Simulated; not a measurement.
# Ta3Ru: single points about a listed cell

Aim: see how energy, forces, stress and gap of Ta3Ru answer to random distortions, swapped elements, distortions that keep the symmetry. Nothing is relaxed unless a step says so.

Program: an electronic-structure code. Level of theory: DFT PBEsol, scalar-relativistic, plane waves, PAW. These are calculated values, not measurements.

### Step 1. The starting structure

It takes space group Fm-3m (No. 225, cubic). Conventional cell: a = 6.437 Å, b = 6.437 Å, c = 6.437 Å, α = 90.00°, β = 90.00°, γ = 90.00°. Around Ta (site symmetry -43m) lie 4 Ta at 2.79 Å and 4 Ru at 2.79 Å. Around Ta (site symmetry m-3m) lie 8 Ta at 2.79 Å. Around Ru (site symmetry m-3m) lie 8 Ta at 2.79 Å.

Coordinates:

```xyz
4
Lattice="0.0000 3.2183 3.2183 3.2183 0.0000 3.2183 3.2183 3.2183 0.0000" Properties=species:S:1:pos:R:3 pbc="T T T"
Ta    1.6091    1.6091    1.6091
Ta    4.8274    4.8274    4.8274
Ta    3.2183    3.2183    3.2183
Ru    0.0000    0.0000    0.0000
```

The structure comes from the Materials Project (structure only).

### Step 2. A distortion that keeps the symmetry

What differs from the listed cell: strain xx, yy, zz, yz, xz, xy = +1.4, +1.4, +1.4, +0.0, +0.0, +0.0 %.

Contents of input.yaml:

```yaml
crystal:
  lattice:
    - [0.0, 3.2647908515, 3.2647908515]
    - [3.2647908515, 0.0, 3.2647908515]
    - [3.2647908515, 3.2647908515, 0.0]
  atoms:
    - { symbol: Ta, position: [0.25, 0.25, 0.25] }
    - { symbol: Ta, position: [0.75, 0.75, 0.75] }
    - { symbol: Ta, position: [0.5, 0.5, 0.5] }
    - { symbol: Ru, position: [0.0, 0.0, 0.0] }
basis:
  ecutwfc: 420
kpoints:
  mp_grid: { grid: [12, 12, 12] }
hamiltonian:
  xc: pbesol
scf:
  occupations: { method: gaussian, width: 0.1 }
output:
  forces: true
  stress: true
  eigenvalues: true
```

Standard output, shortened:

```text
Warning: RAYON_NUM_THREADS=1 ignored (pool sized by the plan → 1); use --threads N
[...]
Pseudopotentials: kind: paw
Pseudopotential: Ta, paw, valence charge 13, recommended cutoff 420 eV (normal), Ta.paw
Pseudopotential: Ru, paw, valence charge 16, recommended cutoff 420 eV (normal), Ru.paw
Functional definition: PBEsol
[...]
Crystal: 4 atoms, lattice volume = 69.598 Å³
Basis set: ecut = 420 eV, 1363 PW (Γ), exchange–correlation on 64×64×64 points (8 copies of the dense FFT grid, shifted against one another)
Bands: 33, of which v1, the nominal top of the filled ones, is band 28 counted from 1 (27 counted from 0)
Symmetry: 48 space group operations
Space group: Fm-3m (ITA 225), of the structure as read, at distance tolerance 4.1e-5 Å
k-points: 72 of 1728
[...]
SCF iter   1: F=—  HF=-35236.699143 eV  |F-HF|=—  |Δ(HF+E_count)|=         —  Δρ=1.17e-2  dr2=1.69e-1  ethr=1.77e-3  ⟨swp⟩=4.4  Hψ=8171  notcnv=0
[...]
SCF iter   6: F=-35236.683438 eV  HF=-35236.683438 eV  |F-HF|=7.61e-9  |Δ(HF+E_count)|=   1.01e-7  Δρ=3.40e-6  dr2=9.90e-9  ethr=1.82e-10  ⟨swp⟩=7.6  Hψ=10713  notcnv=0
[...]
SCF converged after 6 iterations
Free energy (F): -35236.683438 eV
[...]
E sigma→0 (E₀):  -35236.678215 eV
Entropy (-TS):   -0.010445 eV (-2.611 meV/atom)
Fermi energy:    18.978030 eV
[...]
--- Forces (eV/Å), atoms counted from 1 ---
  atom   1  Ta     0.00000000     0.00000000    -0.00000000
  atom   2  Ta    -0.00000000    -0.00000000    -0.00000000
  atom   3  Ta     0.00000000    -0.00000000    -0.00000000
  atom   4  Ru    -0.00000000     0.00000000    -0.00000000
[...]
--- Stress (GPa, compression-positive) ---
      -13.568809      -0.000000      -0.000000
       -0.000000     -13.568809       0.000000
        0.000000       0.000000     -13.568809
  P = ⅓ Tr σ = -13.5688 GPa (-135.688 kbar)
--- Band table (eV; the first three rows and the last of 72) ---
[...]
```

Run time: 6 s. Hardware: 1 thread of an x86-64 CPU, shared host; peak memory 0.48 GiB.

### Step 3. A random distortion, cell strained

The change: strain xx, yy, zz, yz, xz, xy = -2.5, -4.3, -3.1, -0.1, -0.6, -1.0 %; atoms moved by 0.25 Å root mean square, at most 0.37 Å.

Contents of input.yaml:

```yaml
crystal:
  lattice:
    - [-0.0526511689, 3.0764245362, 3.1131130036]
    - [3.1180369821, -0.0360126272, 3.0964744618]
    - [3.1063224188, 3.0480714312, -0.0242980639]
  atoms:
    - { symbol: Ta, position: [0.2648355339, 0.2174873581, 0.2919306968] }
    - { symbol: Ta, position: [0.7889881372, 0.7128793161, 0.744377443] }
    - { symbol: Ta, position: [0.4075672754, 0.5627927293, 0.5184181856] }
    - { symbol: Ru, position: [0.0386074999, 0.0068421501, -0.0547247717] }
basis:
  ecutwfc: 420
kpoints:
  mp_grid: { grid: [10, 10, 10] }
hamiltonian:
  xc: pbesol
scf:
  occupations: { method: gaussian, width: 0.1 }
output:
  forces: true
  stress: true
  eigenvalues: true
  populations: true
```

Standard output, shortened:

```text
Warning: RAYON_NUM_THREADS=1 ignored (pool sized by the plan → 1); use --threads N
[...]
[... 4 set-up lines as earlier in the session ...]
[...]
Crystal: 4 atoms, lattice volume = 60.256 Å³
Basis set: ecut = 420 eV, 1209 PW (Γ), exchange–correlation on 60×60×60 points (8 copies of the dense FFT grid, shifted against one another)
Bands: 33, of which v1, the nominal top of the filled ones, is band 28 counted from 1 (27 counted from 0)
Symmetry: 1 space group operations
Space group: P1 (ITA 1), of the structure as read, at distance tolerance 3.9e-5 Å
k-points: 504 of 1000 (time reversal used)
[...]
SCF converged after 6 iterations
Free energy (F): -35233.381816 eV
[...]
E sigma→0 (E₀):  -35233.376065 eV
Entropy (-TS):   -0.011502 eV (-2.876 meV/atom)
Fermi energy:    22.506972 eV
[...]
--- Forces (eV/Å), atoms counted from 1 ---
  atom   1  Ta    -0.32052913    -4.49681934     2.87151470
  atom   2  Ta     4.22964122    -3.38606266    -2.59671269
  atom   3  Ta    -7.08295156     6.20258046     2.56455391
  atom   4  Ru     3.17393636     1.68028065    -2.83939684
[...]
--- Stress (GPa, compression-positive) ---
       45.702156      -2.156767       1.466696
       -2.156767      35.077482       0.753225
        1.466697       0.753225      47.081572
  P = ⅓ Tr σ = 42.6204 GPa (426.204 kbar)
--- Band table (eV; the first three rows and the last of 504) ---
[...]
--- Löwdin populations: 4 sites ---
  site symbol       q [e]
     0     Ta     12.8291
     1     Ta     12.8433
     2     Ta     13.1294
     3     Ru     15.9217
  spilling = 0.005028 (of n_electrons = 55.000000)
```

Wall time 67 s (1 thread of an x86-64 CPU, shared host); peak memory 1 GiB.

Site by site:

| atom | Löwdin electrons |
| --- | --- |
| Ta1 | 12.83 |
| Ta2 | 12.84 |
| Ta3 | 13.13 |
| Ru4 | 15.92 |

The Löwdin counts miss 0.28 of the 55 electrons, which the atomic orbitals do not span, so they are no charges.

### Step 4. Substitution of an element, cell strained: Ta → Os, first probe

The change: Os takes all sites of Ta, and lengths are scaled by 0.929 as a first guess of the size; strain xx, yy, zz, yz, xz, xy = +2.5, +2.5, +2.5, +0.0, +0.0, +0.0 %.

Contents of input.yaml:

```yaml
crystal:
  lattice:
    - [0.0, 3.0637652096, 3.0637652096]
    - [3.0637652096, 0.0, 3.0637652096]
    - [3.0637652096, 3.0637652096, 0.0]
  atoms:
    - { symbol: Os, position: [0.25, 0.25, 0.25] }
    - { symbol: Os, position: [0.75, 0.75, 0.75] }
    - { symbol: Os, position: [0.5, 0.5, 0.5] }
    - { symbol: Ru, position: [0.0, 0.0, 0.0] }
basis:
  ecutwfc: 420
kpoints:
  mp_grid: { grid: [6, 6, 6] }
hamiltonian:
  xc: pbesol
scf:
  occupations: { method: gaussian, width: 0.1 }
output:
  forces: true
  stress: true
  eigenvalues: true
```

Standard output, shortened:

```text
[...]
SCF converged after 6 iterations
Free energy (F): -39566.412627 eV
[...]
E sigma→0 (E₀):  -39566.399185 eV
Entropy (-TS):   -0.026885 eV (-6.721 meV/atom)
Fermi energy:    24.440477 eV
[...]
--- Forces (eV/Å), atoms counted from 1 ---
  atom   1  Os    -0.00000000     0.00000000     0.00000000
  atom   2  Os    -0.00000000    -0.00000000     0.00000000
  atom   3  Os     0.00000000    -0.00000000    -0.00000000
  atom   4  Ru    -0.00000000     0.00000000    -0.00000000
[...]
--- Stress (GPa, compression-positive) ---
       -5.125814       0.000000       0.000000
        0.000000      -5.125814       0.000000
       -0.000000      -0.000000      -5.125814
  P = ⅓ Tr σ = -5.1258 GPa (-51.258 kbar)
--- Band table (eV; the first three rows and the last of 16) ---
[...]
```

Wall time 1.7 s (1 thread of an x86-64 CPU, shared host); peak memory 0.4 GiB.

### Step 5. One element swapped, cell strained: Ta → Os

input.yaml, as its differences from that of step 4:

```diff
@@ -13,3 +13,3 @@
 kpoints:
-  mp_grid: { grid: [6, 6, 6] }
+  mp_grid: { grid: [12, 12, 12] }
 hamiltonian:
```

Standard output, shortened:

```text
Warning: RAYON_NUM_THREADS=1 ignored (pool sized by the plan → 1); use --threads N
[...]
[... 1 set-up line as earlier in the session ...]
Pseudopotential: Os, paw, valence charge 16, recommended cutoff 420 eV (normal), Os.paw
[... 2 set-up lines as earlier in the session ...]
[...]
Crystal: 4 atoms, lattice volume = 57.517 Å³
Basis set: ecut = 420 eV, 1139 PW (Γ), exchange–correlation on 60×60×60 points (8 copies of the dense FFT grid, shifted against one another)
Bands: 39, of which v1, the nominal top of the filled ones, is band 32 counted from 1 (31 counted from 0)
[... 1 set-up line as earlier in the session ...]
Space group: Fm-3m (ITA 225), of the structure as read, at distance tolerance 3.9e-5 Å
k-points: 72 of 1728
[...]
SCF iter   1: F=—  HF=-39566.388355 eV  |F-HF|=—  |Δ(HF+E_count)|=         —  Δρ=1.27e-2  dr2=1.44e-1  ethr=1.77e-3  ⟨swp⟩=5.2  Hψ=9116  notcnv=0
[...]
SCF iter   6: F=-39566.370769 eV  HF=-39566.370769 eV  |F-HF|=3.63e-8  |Δ(HF+E_count)|=   3.75e-7  Δρ=1.17e-5  dr2=6.43e-8  ethr=1.56e-10  ⟨swp⟩=6.0  Hψ=11342  notcnv=0
[...]
SCF converged after 6 iterations
Free energy (F): -39566.370769 eV
[...]
E sigma→0 (E₀):  -39566.354142 eV
Entropy (-TS):   -0.033255 eV (-8.314 meV/atom)
Fermi energy:    24.435467 eV
[...]
--- Forces (eV/Å), atoms counted from 1 ---
  atom   1  Os     0.00000000    -0.00000000    -0.00000000
  atom   2  Os     0.00000000    -0.00000000     0.00000000
  atom   3  Os     0.00000000    -0.00000000    -0.00000000
  atom   4  Ru    -0.00000000     0.00000000     0.00000000
[...]
--- Stress (GPa, compression-positive) ---
       -4.917502      -0.000000       0.000000
       -0.000000      -4.917502       0.000000
       -0.000000      -0.000000      -4.917502
  P = ⅓ Tr σ = -4.9175 GPa (-49.175 kbar)
--- Band table (eV; the first three rows and the last of 72) ---
[...]
```

Wall time 5.3 s (1 thread of an x86-64 CPU, shared host); peak memory 0.48 GiB.

### Step 6. Substitution of an element, cell strained: Ta → V, first probe

The change: V takes all sites of Ta, and lengths are scaled by 0.953 as a first guess of the size; strain xx, yy, zz, yz, xz, xy = -0.4, -0.4, -0.4, +0.0, +0.0, +0.0 %.

Contents of input.yaml:

```yaml
crystal:
  lattice:
    - [0.0, 3.0567824205, 3.0567824205]
    - [3.0567824205, 0.0, 3.0567824205]
    - [3.0567824205, 3.0567824205, 0.0]
  atoms:
    - { symbol: V, position: [0.25, 0.25, 0.25], spin: 2.0 }
    - { symbol: V, position: [0.75, 0.75, 0.75], spin: 2.0 }
    - { symbol: V, position: [0.5, 0.5, 0.5], spin: 2.0 }
    - { symbol: Ru, position: [0.0, 0.0, 0.0] }
basis:
  ecutwfc: 420
kpoints:
  mp_grid: { grid: [6, 6, 6] }
hamiltonian:
  xc: pbesol
scf:
  occupations: { method: gaussian, width: 0.1 }
  lower_state_search: "off"
output:
  forces: true
  stress: true
  eigenvalues: true
  populations: true
magnetization:
  spin_polarized: true
```

Standard output, shortened:

```text
Warning: RAYON_NUM_THREADS=1 ignored (pool sized by the plan → 1); use --threads N
[...]
[... 1 set-up line as earlier in the session ...]
Pseudopotential: V, paw, valence charge 13, recommended cutoff 420 eV (normal), V.paw
[... 2 set-up lines as earlier in the session ...]
[...]
Crystal: 4 atoms, lattice volume = 57.125 Å³
Basis set: ecut = 420 eV, 1139 PW (Γ), exchange–correlation on 60×60×60 points (8 copies of the dense FFT grid, shifted against one another)
Bands: 37, of which v1, the nominal top of the filled ones, is band 28 counted from 1 (27 counted from 0)
[... 2 set-up lines as earlier in the session ...]
Magnetic group: BNS 225.116 (UNI 1618), of the structure as read, at distance tolerance 3.9e-5 Å
k-points: 16 of 216
[...]
Starting moments: Σ|m| = 6 μB on 3 of 4 sites
[...]
WARN: the starting moments were not kept: the SCF closed with an absolute magnetisation of 5.4e-5 μB, where they sum to 6 μB in size (3 sites). That is at most 0.1 of that sum. Measured as dr2_m measures the in/out step, that magnetisation stands 7.7e-10 eV from none, at or under the [...]
Per-site moments (μB) at R_I (Å): [(-8.20510870865078e-6, 1.091991132372808), (-8.205108708462363e-6, 1.091991132372808), (2.704318093487564e-5, 1.091991132372808), (4.618546771769655e-6, 1.091991132372808)]
Free energy (F): -14473.118405 eV
[...]
E sigma→0 (E₀):  -14473.110329 eV
Entropy (-TS):   -0.016152 eV (-4.038 meV/atom)
Fermi energy:    17.119505 eV
[...]
--- Forces (eV/Å), atoms counted from 1 ---
  atom   1  V     -0.00000000     0.00000000    -0.00000000
  atom   2  V     -0.00000000     0.00000000     0.00000000
  atom   3  V      0.00000000    -0.00000000    -0.00000000
  atom   4  Ru    -0.00000000     0.00000000     0.00000000
[...]
--- Stress (GPa, compression-positive) ---
      -20.309286      -0.000000       0.000000
        0.000000     -20.309286      -0.000000
       -0.000000      -0.000000     -20.309286
  P = ⅓ Tr σ = -20.3093 GPa (-203.093 kbar)
--- Band table (eV; the first three rows and the last of 32) ---
[...]
--- Löwdin populations: 4 sites ---
  site symbol       q [e]    m [muB]
     0      V     12.7301    -0.0000
     1      V     12.7301    -0.0000
     2      V     12.8087     0.0000
     3     Ru     16.1774     0.0000
  spilling = 0.010066 (of n_electrons = 55.000000)
```

It took 5.9 s on 1 thread of an x86-64 CPU, shared host; peak memory 0.41 GiB.

Site by site:

| atom | Löwdin electrons |
| --- | --- |
| V1 | 12.73 |
| V2 | 12.73 |
| V3 | 12.81 |
| Ru4 | 16.18 |

The Löwdin counts miss 0.55 of the 55 electrons, which the atomic orbitals do not span, so they are no charges.

### Step 7. One element swapped, cell strained: Ta → V

Contents of input.yaml:

```yaml
crystal:
  lattice:
    - [0.0, 3.0567824205, 3.0567824205]
    - [3.0567824205, 0.0, 3.0567824205]
    - [3.0567824205, 3.0567824205, 0.0]
  atoms:
    - { symbol: V, position: [0.25, 0.25, 0.25] }
    - { symbol: V, position: [0.75, 0.75, 0.75] }
    - { symbol: V, position: [0.5, 0.5, 0.5] }
    - { symbol: Ru, position: [0.0, 0.0, 0.0] }
basis:
  ecutwfc: 420
kpoints:
  mp_grid: { grid: [12, 12, 12] }
hamiltonian:
  xc: pbesol
scf:
  occupations: { method: gaussian, width: 0.1 }
output:
  forces: true
  stress: true
  eigenvalues: true
```

Standard output, shortened:

```text
Warning: RAYON_NUM_THREADS=1 ignored (pool sized by the plan → 1); use --threads N
[...]
[... 4 set-up lines as earlier in the session ...]
[...]
Crystal: 4 atoms, lattice volume = 57.125 Å³
Basis set: ecut = 420 eV, 1139 PW (Γ), exchange–correlation on 60×60×60 points (8 copies of the dense FFT grid, shifted against one another)
Bands: 33, of which v1, the nominal top of the filled ones, is band 28 counted from 1 (27 counted from 0)
[... 2 set-up lines as earlier in the session ...]
k-points: 72 of 1728
[...]
SCF iter   1: F=—  HF=-14473.149586 eV  |F-HF|=—  |Δ(HF+E_count)|=         —  Δρ=1.19e-2  dr2=1.02e-1  ethr=1.77e-3  ⟨swp⟩=3.6  Hψ=7162  notcnv=0
[...]
SCF iter   7: F=-14473.132679 eV  HF=-14473.132679 eV  |F-HF|=3.64e-9  |Δ(HF+E_count)|=   6.67e-9  Δρ=5.80e-6  dr2=1.15e-8  ethr=1.82e-10  ⟨swp⟩=6.9  Hψ=8861  notcnv=0
[...]
SCF converged after 7 iterations
Free energy (F): -14473.132679 eV
[...]
E sigma→0 (E₀):  -14473.126308 eV
Entropy (-TS):   -0.012741 eV (-3.185 meV/atom)
Fermi energy:    17.128630 eV
[...]
--- Forces (eV/Å), atoms counted from 1 ---
  atom   1  V     -0.00000000     0.00000000     0.00000000
  atom   2  V     -0.00000000    -0.00000000     0.00000000
  atom   3  V      0.00000000    -0.00000000    -0.00000000
  atom   4  Ru    -0.00000000     0.00000000     0.00000000
[...]
--- Stress (GPa, compression-positive) ---
      -20.195437      -0.000000       0.000000
       -0.000000     -20.195437      -0.000000
        0.000000      -0.000000     -20.195437
  P = ⅓ Tr σ = -20.1954 GPa (-201.954 kbar)
--- Band table (eV; the first three rows and the last of 72) ---
[...]
```

It took 5.3 s on 1 thread of an x86-64 CPU, shared host; peak memory 0.46 GiB.

### Step 8. Summary of results

| step | case | energy (meV/atom) | pressure (GPa) | largest force (eV/Å) | gap on the mesh (eV) |
| --- | --- | --- | --- | --- | --- |
| 2 | a distortion that keeps the symmetry | +0.0 | -13.6 | 0.00 | 0.00 |
| 3 | a random distortion, cell strained | +825.5* | 42.6 | 9.76 | 0.00 |
| 5 | one element swapped, cell strained: Ta → Os | n/a | -4.9 | 0.00 | 0.00 |
| 7 | one element swapped, cell strained: Ta → V | n/a | -20.2 | 0.00 | 0.00 |

Energies are counted from step 2, with the smearing taken to zero; a star marks another k mesh, which can shift energies by itself, so starred rows don't rank against the others. Other atoms or functionals have another zero of energy (n/a). A gap of 0.00 means none on the mesh at this level.

What this shows: Among the distorted cells of the listed formula and level the largest force, 9.76 eV/Å, acts on Ta3 in step 3. The distorted cells of the listed formula and level show no gap on the mesh. Spin-orbit coupling is left out for Os, Ta.
